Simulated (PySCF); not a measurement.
**B2PLYP/STO-6G run of GeSe (Germanium monoselenide)**

Aim: the vertical ionisation energy of GeSe (Germanium monoselenide) at B2PLYP/STO-6G, from 2 runs. 

Program for the calculation: PySCF 2.14.0.

19 further runs of the same task are left out: 11 that didn't finish, 8 set aside as unsound or not needed.

**1. Starting point**

GeSe has 2 atoms, charge 0, and is taken as a singlet. As SMILES, `[Ge-]#[Se+]`. The bond length is the measured one.

Bond lengths: Ge1–Se2 2.135 Å.

**2. The energy at B2PLYP/STO-6G**

job.py

```python
from pyscf import gto, dft, mp

mol = gto.M(
    atom=[
    ('Ge', (0.000000, 0.000000, 0.000000)),
    ('Se', (0.000000, 0.000000, 2.134629)),
],
    max_memory=1860,
    charge=0,
    verbose=4,
    basis='sto-6g',
)

mf = dft.RKS(mol, xc='0.53*HF + 0.47*B88, 0.73*LYP')
mf.grids.level = 5
mf.conv_tol = 1e-10
mf.kernel()
if not mf.converged:
    mf = mf.newton().run(mf.mo_coeff, mf.mo_occ)

pt = mp.MP2(mf, frozen=18).run()
e_tot = mf.e_tot + 0.27 * pt.e_corr
print('PT2 part  %.8f' % (0.27 * pt.e_corr))
print('Final energy', e_tot)
```

On the command line:

```
$ OMP_NUM_THREADS=1 python job.py
```

Standard output:

```text
PySCF version 2.14.0

[INPUT] num. atoms = 2
[INPUT] num. electrons = 66
[INPUT] charge = 0
[INPUT] spin (= nelec alpha-beta = 2S) = 0
[INPUT] symmetry False subgroup None
[INPUT] Mole.unit = angstrom
[INPUT] Symbol           X                Y                Z      unit          X                Y                Z       unit  Magmom
[INPUT]  1 Ge     0.000000000000   0.000000000000   0.000000000000 AA    0.000000000000   0.000000000000   0.000000000000 Bohr   0.0
[INPUT]  2 Se     0.000000000000   0.000000000000   2.134629000000 AA    0.000000000000   0.000000000000   4.033864187554 Bohr   0.0

nuclear repulsion = 269.716566898023
number of shells = 16
number of NR pGTOs = 216
number of NR cGTOs = 36
basis = sto-6g
ecp = {}

******** <class 'pyscf.dft.rks.RKS'> ********
method = RKS
initial guess = minao
damping factor = 0
level_shift factor = 0
DIIS = <class 'pyscf.scf.diis.CDIIS'>
diis_start_cycle = 1
diis_space = 8
diis_damp = 0
SCF conv_tol = 1e-10
SCF conv_tol_grad = None
SCF max_cycles = 50
direct_scf = True
direct_scf_tol = 1e-13
XC library pyscf.dft.libxc version 7.0.0
    S. Lehtola, C. Steigemann, M. J.T. Oliveira, and M. A.L. Marques.,  SoftwareX 7, 1–5 (2018)
XC functionals = 0.53*HF + 0.47*B88, 0.73*LYP
    A. D. Becke.,  Phys. Rev. A 38, 3098 (1988)
    C. Lee, W. Yang, and R. G. Parr.,  Phys. Rev. B 37, 785 (1988)
    B. Miehlich, A. Savin, H. Stoll, and H. Preuss.,  Chem. Phys. Lett. 157, 200 (1989)
radial grids:
    Treutler-Ahlrichs [JCP 102, 346 (1995); DOI:10.1063/1.469408] (M4) radial grids

becke partition: Becke, JCP 88, 2547 (1988); DOI:10.1063/1.454033
pruning grids: <function nwchem_prune>
grids dens level: 5
symmetrized grids: False
atomic radii adjust function: <function treutler_atomic_radii_adjust>
small_rho_cutoff = 0
Set gradient conv threshold to 1e-05
Initial guess from minao.
tot grids = 89472
init E= -4449.29170305788
  HOMO = -0.61528448598136  LUMO = -0.395410390635043  gap/eV = 5.98308
cycle= 1 E= -4453.86285049188  delta_E= -4.57  |g|= 0.464  |ddm|= 2.04
  HOMO = -0.150738889794439  LUMO = 0.069933480885228  gap/eV = 6.00480
cycle= 2 E= -4453.43871061611  delta_E= 0.424  |g|=  1.1  |ddm|= 2.64
  HOMO = -0.184904401805059  LUMO = 0.0796069506180434  gap/eV = 7.19772
cycle= 3 E= -4453.98206718168  delta_E= -0.543  |g|= 0.0238  |ddm|= 1.75
  HOMO = -0.201375061320421  LUMO = 0.0827475835874216  gap/eV = 7.73137
cycle= 4 E= -4453.98248957166  delta_E= -0.000422  |g|= 0.00566  |ddm|= 0.0731
  HOMO = -0.202754479899673  LUMO = 0.0813986295741095  gap/eV = 7.73220
cycle= 5 E= -4453.98251416302  delta_E= -2.46e-05  |g|= 0.000665  |ddm|= 0.0209
  HOMO = -0.202768428503028  LUMO = 0.0815698782781758  gap/eV = 7.73724
cycle= 6 E= -4453.98251484141  delta_E= -6.78e-07  |g|= 0.000244  |ddm|= 0.00266
  HOMO = -0.202772807542165  LUMO = 0.0815353112480693  gap/eV = 7.73642
cycle= 7 E= -4453.98251496851  delta_E= -1.27e-07  |g|= 3.17e-05  |ddm|= 0.00179
  HOMO = -0.202773230485124  LUMO = 0.0815430865024134  gap/eV = 7.73664
cycle= 8 E= -4453.9825149691  delta_E= -5.91e-10  |g|= 8.24e-06  |ddm|= 7.91e-05
  HOMO = -0.202773414640035  LUMO = 0.0815434017373003  gap/eV = 7.73665
cycle= 9 E= -4453.98251496914  delta_E= -4.18e-11  |g|= 3.28e-07  |ddm|= 2.62e-05
  HOMO = -0.202773400164533  LUMO = 0.0815435037399335  gap/eV = 7.73666
Extra cycle  E= -4453.98251496914  delta_E= -1.82e-12  |g|= 3.76e-07  |ddm|= 1.32e-06
converged SCF energy = -4453.98251496914

******** <class 'pyscf.mp.mp2.RMP2'> ********
nocc = 15, nmo = 18
frozen orbitals 18
E(RMP2) = -4454.09919003653  E_corr = -0.116675067388348
E(SCS-RMP2) = -4454.0973794427  E_corr = -0.114864473560348
E_corr(same-spin) = -0.0290141622757731
E_corr(oppo-spin) = -0.0876609051125753
PT2 part  -0.03150227
Final energy -4454.014017237336
```

It took 5.4 s on 1 thread of Arm Neoverse V1, shared host; peak memory 0.24 GiB.

**3. The doublet cation, same level**

job.py

```python
from pyscf import gto, dft, mp

mol = gto.M(
    atom='''
Ge     0.000000     0.000000     0.000000
Se     0.000000     0.000000     4.033864
''',
    spin=1,
    charge=1,
    verbose=3,
    unit='bohr',
    max_memory=1860,
    basis='sto-6g',
)

myscf = dft.UKS(mol, xc='0.53*HF + 0.47*B88, 0.73*LYP')
myscf.conv_tol = 1e-10
myscf.grids.level = 5
myscf.kernel()
if not myscf.converged:
    myscf = myscf.newton().run(myscf.mo_coeff, myscf.mo_occ)

pt = mp.MP2(myscf, frozen=18).run()
e_tot = myscf.e_tot + 0.27 * pt.e_corr
print('PT2 part  %.8f' % (0.27 * pt.e_corr))
print(f'total energy: {e_tot:.8f} hartree')
```

On the command line:

```
$ OMP_NUM_THREADS=1 python job.py
```

Standard output:

```text
WARN: HOMO -0.615284483387584 >= LUMO -0.615284483387582

converged SCF energy = -4453.71277786014  <S^2> = 0.77714808  2S+1 = 2.0269663
E(UMP2) = -4453.84906102832  E_corr = -0.136283168180619
E(SCS-UMP2) = -4453.84634721968  E_corr = -0.13356935954035
PT2 part  -0.03679646
total energy: -4453.74957432 hartree
```

Run time: 9.3 s. Hardware: 1 thread of Arm Neoverse V1, shared host; peak memory 0.24 GiB.

**4. What came out**

At B2PLYP/STO-6G, 18 core orbitals frozen:

| quantity | value |
| --- | --- |
| singlet GeSe: total energy | -4454.01402 Eh |
| singlet GeSe: dipole moment (SCF part) | 2.04 D |
| singlet GeSe: HOMO energy (SCF part's orbitals) | -5.52 eV |
| singlet GeSe: LUMO energy (SCF part's orbitals) | 2.22 eV |
| singlet GeSe: HOMO–LUMO gap (SCF part's orbitals) | 7.74 eV |
| doublet cation: total energy | -4453.74957 Eh |
| doublet cation: HOMO energy (SCF part's orbitals) (highest over α and β) | -13.48 eV |
| doublet cation: LUMO energy (SCF part's orbitals) (lowest over α and β) | -9.14 eV |
| doublet cation: ⟨S²⟩ | 0.777 |
| vertical ionisation energy (to the doublet cation) | 7.196 eV |

In words: The vertical ionisation energy comes to 7.20 eV (694 kJ/mol). The negative HOMO energy of the first species, 5.52 eV, lies 1.68 eV below that difference. In a minimal basis such a difference can be off by several eV, whatever the method.
